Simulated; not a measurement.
# BiBrO: densities and their differences, part 2 of 2

For BiBrO at its listed geometry, this session asks how the density differs from that of free atoms, which states sit where, where an added electron goes, how compression changes the bonding charge, where a hole goes and how the density follows a moved atom.

DFT PBE, scalar-relativistic, plane waves, PAW. Earlier steps stand in the parts before.

## 6. The cell at 90 % of its volume

Fractional coordinates and the k mesh are kept.

input.yaml reads:

```yaml
crystal:
  lattice:
    - [3.7808564301, 0.0, 0.0]
    - [0.0, 3.7808564301, 0.0]
    - [0.0, 0.0, 7.7982577595]
  atoms:
    - { symbol: Bi, position: [0.0, 0.5, 0.154] }
    - { symbol: Bi, position: [0.5, 0.0, 0.846] }
    - { symbol: Br, position: [0.0, 0.5, 0.653] }
    - { symbol: Br, position: [0.5, 0.0, 0.347] }
    - { symbol: O, position: [0.0, 0.0, 0.0] }
    - { symbol: O, position: [0.5, 0.5, 0.0] }
basis:
  ecutwfc: 420
  fft_grid_basis: typed
kpoints:
  mp_grid: { grid: [6, 6, 4] }
hamiltonian:
  xc: pbe
  pseudopotentials: { kind: paw }
scf:
  occupations: { method: gaussian, width: 0.05 }
output:
  forces: true
  stress: true
  eigenvalues: true
  bader: true
  write_density: true
  volumetric_format: npy
  elf: true
```

Run with:

```bash
$ dft run input.yaml --threads 2 --pin off --max-ram 4096MiB --backend cpu --events-out ev --progress --plain --runs-dir out
```

The program printed, cut to the lines that bear on the results:

```text
Warning: RAYON_NUM_THREADS=2 ignored (pool sized by the plan → 2); use --threads N
[...]
Pseudopotentials: kind: paw
Pseudopotential: Bi, paw, valence charge 15, recommended cutoff 420 eV (normal), Bi.paw
Pseudopotential: Br, paw, valence charge 7, recommended cutoff 420 eV (normal), Br.paw
Pseudopotential: O, paw, valence charge 6, recommended cutoff 420 eV (normal), O.paw
Functional definition: PBE
[...]
Crystal: 6 atoms, lattice volume = 111.475 Å³
Basis set: ecut = 420 eV, 2155 PW (Γ), exchange–correlation on 54×54×108 points (8 copies of the dense FFT grid, shifted against one another)
Bands: 34, of which v1, the nominal top of the filled ones, is band 28 counted from 1 (27 counted from 0)
Symmetry: 16 space group operations
Space group: P4/nmm (ITA 129), of the structure as read, at distance tolerance 4.8e-5 Å
k-points: 30 of 144
[...]
E sigma→0 (E₀):  -31495.246160 eV
Fermi energy:    10.520110 eV
[...]
--- Forces (eV/Å), atoms counted from 1 ---
  atom   1  Bi     0.00000000     0.00000000     1.86571816
  atom   2  Bi    -0.00000000     0.00000000    -1.86571816
  atom   3  Br    -0.00000000     0.00000000    -0.43652586
  atom   4  Br     0.00000000     0.00000000     0.43652586
  atom   5  O      0.00000000     0.00000000    -0.00000000
  atom   6  O     -0.00000000     0.00000000     0.00000000
[...]
--- Stress (GPa, compression-positive) ---
       17.807323      -0.000000      -0.000000
       -0.000000      17.807323      -0.000000
       -0.000000      -0.000000      14.774151
  P = ⅓ Tr σ = 16.7963 GPa (167.963 kbar)
--- Band table (eV; the first three rows and the last of 30) ---
[...]
--- Bader charges: 6 sites ---
  site symbol  charge [e]  shift [e]
     0     Bi      1.8096     0.0005
     1     Bi      1.8096     0.0005
     2     Br     -0.5958     0.0000
     3     Br     -0.5958     0.0000
     4      O     -1.2138     0.0005
     5      O     -1.2137     0.0005
  estimated error of the sums over rays = 3.9e-4 e
```

It took 29 s on 2 threads of Intel Xeon at 2.70GHz, shared host; peak memory 0.45 GiB.

Deformation density at this volume.

Deformation density in a lattice plane of the grid's cell (edges 3.78 and 7.80 Å, at 0.000 of the third edge), which holds Bi and Br and O.

Ten even steps from '0' (-107.48 × 10⁻³ e/Å³) to '9' (215.55 × 10⁻³ e/Å³):
```
898410101489
664214641246
322134343122
221242024212
222234343222
322222222222
333222222233
333322222333
333333333333
333333333333
333334443333
333334443333
333333233333
333443234433
223444344432
223334443332
332333333323
654322222345
875321112357
488410001488
```
Columns run along the first of these edges and rows up along the second, over one cell in 12 and 20 even steps from the bottom left corner. Atoms in the plane (fractional): Bi at (0.50, 0.85), Br at (0.50, 0.35), O at (0.00, 0.00).

- Bi–O (2.24 Å): Δρ is −0.008 e/Å³ at the midpoint: little charge gathers at the midpoint.
- Bi–Br (3.07 Å): Δρ is +0.007 e/Å³ at the midpoint: little charge gathers at the midpoint.
- Outside the cores the largest gain is 0.21 e/Å³, at the edge of the O core regions, and the largest loss 0.12 e/Å³, at the edge of the Bi core regions.
- In all about 0.24 e an atom is rearranged against the free atoms.
- Bader charges: Bi +1.81, Br −0.60 and O −1.21 e.

Metal or insulator at this level?

It is gapped, with a Kohn–Sham gap of 2.2 eV on the k-point mesh.

## 7. Removing 0.1 electron a cell

A uniform background keeps the cell neutral, and the atoms stay fixed.

input.yaml reads:

```yaml
crystal:
  lattice:
    - [3.916, 0.0, 0.0]
    - [0.0, 3.916, 0.0]
    - [0.0, 0.0, 8.077]
  atoms:
    - { symbol: Bi, position: [0.0, 0.5, 0.154] }
    - { symbol: Bi, position: [0.5, 0.0, 0.846] }
    - { symbol: Br, position: [0.0, 0.5, 0.653] }
    - { symbol: Br, position: [0.5, 0.0, 0.347] }
    - { symbol: O, position: [0.0, 0.0, 0.0] }
    - { symbol: O, position: [0.5, 0.5, 0.0] }
total_charge: 0.1
basis:
  ecutwfc: 420
  fft_grid_basis: typed
kpoints:
  mp_grid: { grid: [6, 6, 4] }
hamiltonian:
  xc: pbe
  pseudopotentials: { kind: paw }
scf:
  occupations: { method: gaussian, width: 0.05 }
output:
  forces: true
  stress: true
  eigenvalues: true
  bader: true
  write_density: true
  volumetric_format: npy
```

Run with:

```bash
$ dft run input.yaml --threads 2 --pin off --max-ram 4096MiB --backend cpu --events-out ev --progress --plain --runs-dir out
```

The program printed, cut to the lines that bear on the results:

```text
Warning: RAYON_NUM_THREADS=2 ignored (pool sized by the plan → 2); use --threads N
[...]
Pseudopotentials: kind: paw
Pseudopotential: Bi, paw, valence charge 15, recommended cutoff 420 eV (normal), Bi.paw
Pseudopotential: Br, paw, valence charge 7, recommended cutoff 420 eV (normal), Br.paw
Pseudopotential: O, paw, valence charge 6, recommended cutoff 420 eV (normal), O.paw
Functional definition: PBE
[...]
Crystal: 6 atoms, lattice volume = 123.861 Å³
Basis set: ecut = 420 eV, 2419 PW (Γ), exchange–correlation on 54×54×108 points (8 copies of the dense FFT grid, shifted against one another)
Bands: 34, of which v1, the nominal top of the filled ones, is band 28 counted from 1 (27 counted from 0)
Symmetry: 16 space group operations
Space group: P4/nmm (ITA 129), of the structure as read, at distance tolerance 5.0e-5 Å
k-points: 30 of 144
[...]
Entropy (-TS):   -0.003401 eV (-0.567 meV/atom)
Fermi energy:    7.566089 eV
[...]
--- Forces (eV/Å), atoms counted from 1 ---
  atom   1  Bi     0.00000000     0.00000000     0.41013008
  atom   2  Bi    -0.00000000     0.00000000    -0.41013008
  atom   3  Br    -0.00000000     0.00000000    -0.02006966
  atom   4  Br     0.00000000     0.00000000     0.02006966
  atom   5  O      0.00000000     0.00000000    -0.00000000
  atom   6  O     -0.00000000     0.00000000     0.00000000
[...]
--- Stress (GPa, compression-positive) ---
        3.697938       0.000000      -0.000000
        0.000000       3.697938       0.000000
       -0.000000       0.000000       3.829249
  P = ⅓ Tr σ = 3.7417 GPa (37.417 kbar)
--- Band table (eV; the first three rows and the last of 30) ---
[...]
--- Bader charges: 6 sites ---
  site symbol  charge [e]  shift [e]
     0     Bi      1.7968     0.0014
     1     Bi      1.7967     0.0014
     2     Br     -0.5693     0.0000
     3     Br     -0.5693     0.0000
     4      O     -1.1775     0.0014
     5      O     -1.1775     0.0014
  estimated error of the sums over rays = 3.5e-4 e
```

Wall time 27 s (2 threads of Intel Xeon at 2.70GHz, shared host); peak memory 0.46 GiB.

Change of density for each electron removed.

Density after less before, for each carrier, in a lattice plane of the grid's cell (edges 3.92 and 8.08 Å, at 0.000 of the third edge), which holds Bi and Br and O.

Ten even steps from ' ' (-27.75 × 10⁻³ per Å³) to '@' (13.62 × 10⁻³ per Å³):
```
  ::==++==------==++==::
--==++==--++**++--==++==
++++++----##@@##----++++
++++++--::##@@##::--++++
++++++==::::::::::==++++
++++++++==--::--==++++++
++++++++++++++++++++++++
++++******++++++******++
********++++++++++******
******++==========++****
**++++==::::::::::==++++
++++==::..--**--..::==++
++==--    ==@@==    --==
++==--....==##==....--==
++++==--::::--::::--==++
++++++====------====++++
++++++++++++++++++++++++
--====++++++++++++++====
    --==++++++++++==--  
    ::==++======++==::  
```
Columns run along the first of these edges and rows up along the second, over one cell in 12 and 20 even steps from the bottom left corner. Atoms in the plane (fractional): Bi at (0.50, 0.85), Br at (0.50, 0.35), O at (0.00, 0.00).

Where does the doped charge go?

In space (atomic cells sized by Bader volumes, not orbital character) the change of density that the hole brings, screening included, divides as Br about 55 %, Bi about 25 % and O about 20 %; this need not match the band edge's orbital character. Outside the cores it is densest at the edge of the Br core regions. There is almost no counter-flow of charge.

## 8. Moving O5 by 0.10 Å

The shift is (-0.019, -0.095, -0.025) Å; all periodic copies of the atom move with it.

input.yaml reads:

```yaml
crystal:
  lattice:
    - [3.916, 0.0, 0.0]
    - [0.0, 3.916, 0.0]
    - [0.0, 0.0, 8.077]
  atoms:
    - { symbol: Bi, position: [0.0, 0.5, 0.154] }
    - { symbol: Bi, position: [0.5, 0.0, 0.846] }
    - { symbol: Br, position: [0.0, 0.5, 0.653] }
    - { symbol: Br, position: [0.5, 0.0, 0.347] }
    - { symbol: O, position: [-0.0047438597, -0.0242650706, -0.0030969739] }
    - { symbol: O, position: [0.5, 0.5, 0.0] }
basis:
  ecutwfc: 420
  fft_grid_basis: typed
kpoints:
  mp_grid: { grid: [6, 6, 4] }
hamiltonian:
  xc: pbe
  pseudopotentials: { kind: paw }
scf:
  occupations: { method: gaussian, width: 0.05 }
output:
  forces: true
  stress: true
  eigenvalues: true
  bader: true
  write_density: true
  volumetric_format: npy
```

Run with:

```bash
$ dft run input.yaml --threads 2 --pin off --max-ram 4096MiB --backend cpu --events-out ev --progress --plain --runs-dir out
```

The program printed, cut to the lines that bear on the results:

```text
Warning: RAYON_NUM_THREADS=2 ignored (pool sized by the plan → 2); use --threads N
[...]
Pseudopotentials: kind: paw
Pseudopotential: Bi, paw, valence charge 15, recommended cutoff 420 eV (normal), Bi.paw
Pseudopotential: Br, paw, valence charge 7, recommended cutoff 420 eV (normal), Br.paw
Pseudopotential: O, paw, valence charge 6, recommended cutoff 420 eV (normal), O.paw
Functional definition: PBE
[...]
Crystal: 6 atoms, lattice volume = 123.861 Å³
Basis set: ecut = 420 eV, 2419 PW (Γ), exchange–correlation on 54×54×108 points (8 copies of the dense FFT grid, shifted against one another)
Bands: 34, of which v1, the nominal top of the filled ones, is band 28 counted from 1 (27 counted from 0)
Symmetry: 1 space group operations
Space group: P1 (ITA 1), of the structure as read, at distance tolerance 5.0e-5 Å
k-points: 76 of 144 (time reversal used)
[...]
E sigma→0 (E₀):  -31495.966434 eV
Fermi energy:    8.714481 eV
[...]
--- Forces (eV/Å), atoms counted from 1 ---
  atom   1  Bi    -0.01742878    -0.15964865     0.35926369
  atom   2  Bi    -0.04296402    -0.08588109    -0.51871404
  atom   3  Br    -0.02285175    -0.03340591    -0.01895985
  atom   4  Br    -0.00595390    -0.11249854    -0.03829420
  atom   5  O      0.15331004     0.70564561     0.17385076
  atom   6  O     -0.06411145    -0.31421038     0.04285937
[...]
--- Stress (GPa, compression-positive) ---
        4.277533       0.015711       0.100454
        0.015711       4.040674      -0.443746
        0.100454      -0.443746       3.982250
  P = ⅓ Tr σ = 4.1002 GPa (41.002 kbar)
--- Band table (eV; the first three rows and the last of 76) ---
[...]
--- Bader charges: 6 sites ---
  site symbol  charge [e]  shift [e]
     0     Bi      1.7793     0.0012
     1     Bi      1.7875     0.0014
     2     Br     -0.5986     0.0000
     3     Br     -0.5953     0.0000
     4      O     -1.1868     0.0012
     5      O     -1.1861     0.0014
  estimated error of the sums over rays = 3.4e-4 e
```

Wall time 44 s (2 threads of Intel Xeon at 2.70GHz, shared host); peak memory 0.52 GiB.

Change of the density less the rigid motion of the neutral atom's own density.

About 0.10 e is rearranged in the cell. The largest gain outside the cores, 0.04 e/Å³, lies 0.8 Å from an O nucleus, and the largest loss, 0.04 e/Å³, 0.9 Å from an O nucleus.

The force on it changes by 0.74 eV/Å along the move, against it: a stiffness of about 7.4 eV/Å² for this sublattice shift.

## 9. Outcome

This closing draws on all 2 parts.

| quantity | value |
| --- | --- |
| gap on the mesh | 2.23 eV |
| pressure | 4.0 GPa |
| Bader charges | Bi +1.78, Br -0.60, O -1.19 e |
| the top of the valence band | Br 4p (75 %) and O 2p (15 %) |
| the bottom of the conduction band | Bi 6p (80 %) and O 2s (10 %) |
| at 90 % volume | 16.8 GPa, gap 2.21 eV, Bader Bi +1.81, Br -0.60, O -1.21 e |
| stiffness against the shift of O5 | 7.4 eV/Å² |

**Reading.** In space (atomic cells sized by Bader volumes, not orbital character) the change of density that the added electron brings, screening included, divides as Bi about 50 %, Br about 40 % and O about 10 %; this need not match the band edge's orbital character. Bi–O goes from 2.32 to 2.24 Å with the volume, and the deformation density at its midpoint from −0.006 to −0.008 e/Å³. In space (atomic cells sized by Bader volumes, not orbital character) the change of density that the hole brings, screening included, divides as Br about 55 %, Bi about 25 % and O about 20 %; this need not match the band edge's orbital character. Spin-orbit coupling is left out, which matters for the bands of Bi.

The gaps are Kohn-Sham values of a semilocal functional, not quasiparticle or optical gaps. Such gaps usually fall short of the measured ones; spin-orbit coupling, left out here, narrows gaps with Bi, so the two errors partly cancel. In a charged cell the pressure and stress hold a term of the neutralising background, so they aren't those of the solid.
